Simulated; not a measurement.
# Re: energies, forces and stress near the listed structure

Aim: see how energy, forces, stress and gap of Re answer to random distortions, further strains and shifts, swapped elements, distortions that keep the symmetry, other functionals. Nothing is relaxed unless a step says so.

Program: an electronic-structure code. Level of theory: DFT PBEsol, scalar-relativistic, plane waves, PAW. These are calculated values, not measurements.

## Step 1: The starting structure

The structure is hexagonal, space group P6_3/mmc (No. 194). The conventional cell has a = 2.765 Å, b = 2.765 Å, c = 4.474 Å, α = 90.00°, β = 90.00°, γ = 120.00°. Re (site symmetry -6m2) has 12 Re at 2.75 to 2.77 Å as nearest neighbours.

Structure file:

```cif
data_structure
_symmetry_space_group_name_H-M 'P6_3/mmc'
_symmetry_Int_Tables_number 194
_cell_length_a 2.7653
_cell_length_b 2.7653
_cell_length_c 4.4736
_cell_angle_alpha 90.000
_cell_angle_beta 90.000
_cell_angle_gamma 120.000
_cell_volume 29.63
loop_
_atom_site_label
_atom_site_type_symbol
_atom_site_symmetry_multiplicity
_atom_site_Wyckoff_symbol
_atom_site_fract_x
_atom_site_fract_y
_atom_site_fract_z
_atom_site_occupancy
Re1 Re 2 c 0.33333 0.66667 0.25000 1
```

The structure comes from the Materials Project (structure only).

## Step 2: Substitution of an element, cell strained: Re → Au, first probe

The change: Au takes all sites of Re, and lengths are scaled by 0.940 as a first guess of the size; strain xx, yy, zz, yz, xz, xy = +4.9, +4.9, +4.9, +0.0, +0.0, +0.0 %.

input.yaml

```yaml
crystal:
  lattice:
    - [2.7271860908, 0.0, 0.0]
    - [-1.3635930455, 2.3618124355, 0.0]
    - [0.0, 0.0, 4.4118596408]
  atoms:
    - { symbol: Au, position: [0.33333333, 0.66666667, 0.25] }
    - { symbol: Au, position: [0.66666667, 0.33333333, 0.75] }
basis:
  ecutwfc: 420
kpoints:
  mp_grid: { grid: [9, 9, 4] }
hamiltonian:
  xc: pbesol
scf:
  occupations: { method: gaussian, width: 0.1 }
output:
  forces: true
  stress: true
  eigenvalues: true
```

Command:

```console
dft run input.yaml --threads 1 --pin off --max-ram 1331MiB --backend cpu --events-out ev --progress --plain --runs-dir out
```

Standard output (excerpt; [...] marks lines left out):

```text
Warning: RAYON_NUM_THREADS=1 ignored (pool sized by the plan → 1); use --threads N
[...]
Pseudopotentials: kind: paw
Pseudopotential: Au, paw, valence charge 19, recommended cutoff 420 eV (normal), Au.paw
Functional definition: PBEsol
[...]
Crystal: 2 atoms, lattice volume = 28.417 Å³
Basis set: ecut = 420 eV, 549 PW (Γ), exchange–correlation on 40×40×60 points (8 copies of the dense FFT grid, shifted against one another)
Bands: 23, of which v1, the nominal top of the filled ones, is band 19 counted from 1 (18 counted from 0)
Symmetry: 24 space group operations
Space group: P63/mmc (ITA 194), of the structure as read, at distance tolerance 3.1e-5 Å
k-points: 36 of 324
[...]
SCF iter   1: F=—  HF=-26013.442160 eV  |F-HF|=—  |Δ(HF+E_count)|=         —  Δρ=8.86e-3  dr2=1.95e-2  ethr=1.77e-3  ⟨swp⟩=4.3  Hψ=3091  notcnv=0
[...]
SCF iter   6: F=-26013.436636 eV  HF=-26013.436636 eV  |F-HF|=2.18e-11  |Δ(HF+E_count)|=  7.06e-10  Δρ=8.38e-7  dr2=4.43e-11  ethr=1.77e-11  ⟨swp⟩=2.7  Hψ=2513  notcnv=0
[...]
SCF converged after 6 iterations
Free energy (F): -26013.436636 eV
[...]
E sigma→0 (E₀):  -26013.435438 eV
Entropy (-TS):   -0.002396 eV (-1.198 meV/atom)
Fermi energy:    25.822314 eV
[...]
--- Forces (eV/Å), atoms counted from 1 ---
  atom   1  Au     0.00000000     0.00000000     0.00000000
  atom   2  Au    -0.00000000    -0.00000000    -0.00000000
[...]
--- Stress (GPa, compression-positive) ---
       50.348039      -0.000000       0.000000
       -0.000000      50.348039       0.000000
       -0.000000       0.000000      56.669838
  P = ⅓ Tr σ = 52.4553 GPa (524.553 kbar)
--- Band table (eV; the first three rows and the last of 36) ---
  k-point 0: bands = ["-80.2100", "-80.1780", "-31.9027", "-31.5027", "-31.5027", "-31.4422", "-31.4330", "-31.4330", "13.9724", "16.7879", "20.2314", "20.3209", "20.3209", "20.8304", "20.8304", "21.4443", "21.4443", "23.5894", "23.5894", "24.1545", "30.2527", "39.9636", "42.0632"]
[...]
```

Wall time 1.3 s (1 thread of an Arm CPU, shared host); peak memory 0.27 GiB.

## Step 3: Substitution of an element, cell strained: Re → Au

Changes to input.yaml since step 2:

```diff
@@ -11,3 +11,3 @@
 kpoints:
-  mp_grid: { grid: [9, 9, 4] }
+  mp_grid: { grid: [18, 18, 10] }
 hamiltonian:
```

Command:

```console
dft run input.yaml --threads 1 --pin off --max-ram 1331MiB --backend cpu --events-out ev --progress --plain --runs-dir out
```

Standard output (excerpt; [...] marks lines left out):

```text
Warning: RAYON_NUM_THREADS=1 ignored (pool sized by the plan → 1); use --threads N
[...]
[... 3 set-up lines as earlier in the session ...]
[...]
Crystal: 2 atoms, lattice volume = 28.417 Å³
Basis set: ecut = 420 eV, 549 PW (Γ), exchange–correlation on 40×40×60 points (8 copies of the dense FFT grid, shifted against one another)
Bands: 23, of which v1, the nominal top of the filled ones, is band 19 counted from 1 (18 counted from 0)
[... 2 set-up lines as earlier in the session ...]
k-points: 222 of 3240
[...]
SCF iter   1: F=—  HF=-26013.417852 eV  |F-HF|=—  |Δ(HF+E_count)|=         —  Δρ=8.76e-3  dr2=1.88e-2  ethr=1.77e-3  ⟨swp⟩=4.4  Hψ=19029  notcnv=0
[...]
SCF iter   6: F=-26013.412636 eV  HF=-26013.412636 eV  |F-HF|=9.35e-10  |Δ(HF+E_count)|=   1.56e-8  Δρ=4.35e-6  dr2=4.07e-9  ethr=2.63e-10  ⟨swp⟩=4.8  Hψ=17555  notcnv=0
[...]
SCF converged after 6 iterations
Free energy (F): -26013.412636 eV
[...]
E sigma→0 (E₀):  -26013.410952 eV
Entropy (-TS):   -0.003368 eV (-1.684 meV/atom)
Fermi energy:    25.946763 eV
[...]
--- Forces (eV/Å), atoms counted from 1 ---
  atom   1  Au     0.00000000     0.00000000     0.00000000
  atom   2  Au    -0.00000000    -0.00000000    -0.00000000
[...]
--- Stress (GPa, compression-positive) ---
       50.048877      -0.000000      -0.000000
       -0.000000      50.048877       0.000000
       -0.000000       0.000000      58.054336
  P = ⅓ Tr σ = 52.7174 GPa (527.174 kbar)
--- Band table (eV; the first three rows and the last of 222) ---
  k-point 0: bands = ["-80.2068", "-80.1749", "-31.8887", "-31.5055", "-31.5055", "-31.4358", "-31.4358", "-31.4281", "13.9724", "16.7852", "20.2382", "20.3139", "20.3139", "20.8232", "20.8232", "21.4523", "21.4523", "23.5968", "23.5968", "24.1610", "30.2596", "39.9564", "42.0657"]
[...]
```

Wall time 6.3 s (1 thread of an Arm CPU, shared host); peak memory 0.37 GiB.

## Step 4: A distortion that keeps the symmetry

The change: strain xx, yy, zz, yz, xz, xy = -1.1, -1.1, +1.9, +0.0, +0.0, +0.0 %.

input.yaml

```yaml
crystal:
  lattice:
    - [2.7337285837, 0.0, 0.0]
    - [-1.3668642919, 2.3674784005, 0.0]
    - [0.0, 0.0, 4.556650948]
  atoms:
    - { symbol: Re, position: [0.33333333, 0.66666667, 0.25] }
    - { symbol: Re, position: [0.66666667, 0.33333333, 0.75] }
basis:
  ecutwfc: 420
kpoints:
  mp_grid: { grid: [18, 18, 10] }
hamiltonian:
  xc: pbesol
scf:
  occupations: { method: gaussian, width: 0.1 }
output:
  forces: true
  stress: true
  eigenvalues: true
  populations: true
```

Command:

```console
dft run input.yaml --threads 1 --pin off --max-ram 1331MiB --backend cpu --events-out ev --progress --plain --runs-dir out
```

Standard output (excerpt; [...] marks lines left out):

```text
Warning: RAYON_NUM_THREADS=1 ignored (pool sized by the plan → 1); use --threads N
[...]
[... 1 set-up line as earlier in the session ...]
Pseudopotential: Re, paw, valence charge 15, recommended cutoff 420 eV (normal), Re.paw
[... 1 set-up line as earlier in the session ...]
[...]
Crystal: 2 atoms, lattice volume = 29.491 Å³
Basis set: ecut = 420 eV, 573 PW (Γ), exchange–correlation on 40×40×64 points (8 copies of the dense FFT grid, shifted against one another)
Bands: 19, of which v1, the nominal top of the filled ones, is band 15 counted from 1 (14 counted from 0)
[... 2 set-up lines as earlier in the session ...]
k-points: 222 of 3240
[...]
SCF iter   1: F=—  HF=-21474.462427 eV  |F-HF|=—  |Δ(HF+E_count)|=         —  Δρ=7.76e-3  dr2=5.09e-3  ethr=1.77e-3  ⟨swp⟩=5.2  Hψ=18828  notcnv=0
[...]
SCF iter   6: F=-21474.464368 eV  HF=-21474.464368 eV  |F-HF|=8.66e-10  |Δ(HF+E_count)|=   5.38e-9  Δρ=5.54e-6  dr2=2.67e-9  ethr=1.98e-10  ⟨swp⟩=2.4  Hψ=15462  notcnv=0
[...]
SCF converged after 6 iterations
Free energy (F): -21474.464368 eV
[...]
E sigma→0 (E₀):  -21474.460497 eV
Entropy (-TS):   -0.007742 eV (-3.871 meV/atom)
Fermi energy:    23.784906 eV
[...]
--- Forces (eV/Å), atoms counted from 1 ---
  atom   1  Re    -0.00000000    -0.00000000     0.00000000
  atom   2  Re     0.00000000     0.00000000     0.00000000
[...]
--- Stress (GPa, compression-positive) ---
        0.384776      -0.000000       0.000000
        0.000000       0.384776       0.000000
        0.000000       0.000000     -14.731731
  P = ⅓ Tr σ = -4.6541 GPa (-46.541 kbar)
--- Band table (eV; the first three rows and the last of 222) ---
  k-point 0: bands = ["-56.0099", "-55.9032", "-18.4899", "-17.4025", "-17.4025", "-17.3319", "-17.2555", "-17.2555", "13.8880", "17.0789", "21.7999", "22.2322", "22.2322", "22.9804", "22.9804", "24.0157", "24.2371", "24.2371", "27.1418"]
[...]
--- Löwdin populations: 2 sites ---
  site symbol       q [e]
     0     Re     14.8439
     1     Re     14.8439
  spilling = 0.010407 (of n_electrons = 30.000000)
```

It took 7.4 s on 1 thread of an Arm CPU, shared host; peak memory 0.35 GiB.

By site:

| atom | Löwdin electrons |
| --- | --- |
| Re1 | 14.84 |
| Re2 | 14.84 |

The Löwdin counts miss 0.31 of the 30 electrons, which the atomic orbitals do not span, so they are no charges.

## Step 5: A random distortion, cell strained

What differs from the listed cell: strain xx, yy, zz, yz, xz, xy = -4.1, -3.6, -2.4, +0.6, -0.7, -0.7 %; atoms moved by 0.10 Å root mean square, at most 0.10 Å.

input.yaml

```yaml
crystal:
  lattice:
    - [2.6511556394, -0.0189978609, -0.0191637811]
    - [-1.3420304499, 2.3174173729, 0.0241186395]
    - [-0.031001886, 0.0271546101, 4.3671055062]
  atoms:
    - { symbol: Re, position: [0.3609912849, 0.6953239786, 0.2640156312] }
    - { symbol: Re, position: [0.6390087151, 0.3046760214, 0.7359843688] }
basis:
  ecutwfc: 420
kpoints:
  mp_grid: { grid: [16, 16, 8] }
hamiltonian:
  xc: pbesol
scf:
  occupations: { method: gaussian, width: 0.1 }
output:
  forces: true
  stress: true
  eigenvalues: true
```

Command:

```console
dft run input.yaml --threads 1 --pin off --max-ram 1331MiB --backend cpu --events-out ev --progress --plain --runs-dir out
```

Standard output (excerpt; [...] marks lines left out):

```text
Warning: RAYON_NUM_THREADS=1 ignored (pool sized by the plan → 1); use --threads N
[...]
[... 3 set-up lines as earlier in the session ...]
[...]
Crystal: 2 atoms, lattice volume = 26.717 Å³
Basis set: ecut = 420 eV, 549 PW (Γ), exchange–correlation on 36×36×60 points (8 copies of the dense FFT grid, shifted against one another)
Bands: 19, of which v1, the nominal top of the filled ones, is band 15 counted from 1 (14 counted from 0)
Symmetry: 2 space group operations
Space group: P-1 (ITA 2), of the structure as read, at distance tolerance 3.0e-5 Å
k-points: 1028 of 2048
[...]
SCF iter   1: F=—  HF=-21474.053135 eV  |F-HF|=—  |Δ(HF+E_count)|=         —  Δρ=1.09e-2  dr2=1.77e-2  ethr=1.77e-3  ⟨swp⟩=5.4  Hψ=91051  notcnv=0
[...]
SCF iter   6: F=-21474.051222 eV  HF=-21474.051222 eV  |F-HF|=6.38e-9  |Δ(HF+E_count)|=   3.37e-8  Δρ=1.44e-5  dr2=2.33e-8  ethr=3.33e-10  ⟨swp⟩=5.2  Hψ=78031  notcnv=0
[...]
SCF converged after 6 iterations
Free energy (F): -21474.051222 eV
[...]
E sigma→0 (E₀):  -21474.048427 eV
Entropy (-TS):   -0.005590 eV (-2.795 meV/atom)
Fermi energy:    26.628394 eV
[...]
--- Forces (eV/Å), atoms counted from 1 ---
  atom   1  Re    -0.52218484    -0.82935047    -1.60733100
  atom   2  Re     0.52218484     0.82935047     1.60733100
[...]
--- Stress (GPa, compression-positive) ---
       46.039964       1.405919       5.019239
        1.405919      49.400538       2.147008
        5.019237       2.147005      38.891546
  P = ⅓ Tr σ = 44.7773 GPa (447.773 kbar)
--- Band table (eV; the first three rows and the last of 1028) ---
  k-point 0: bands = ["-53.0718", "-52.8706", "-15.9043", "-14.4453", "-14.3296", "-14.1976", "-14.1346", "-14.1152", "16.1373", "19.2142", "24.3187", "24.4194", "25.0759", "25.4738", "25.7770", "26.6304", "27.4870", "27.7569", "29.8367"]
[...]
```

It took 28 s on 1 thread of an Arm CPU, shared host; peak memory 0.65 GiB.

Sizes of the forces (eV/Å): Re1 1.88, Re2 1.88.

(Continued in part 2 of 2.)
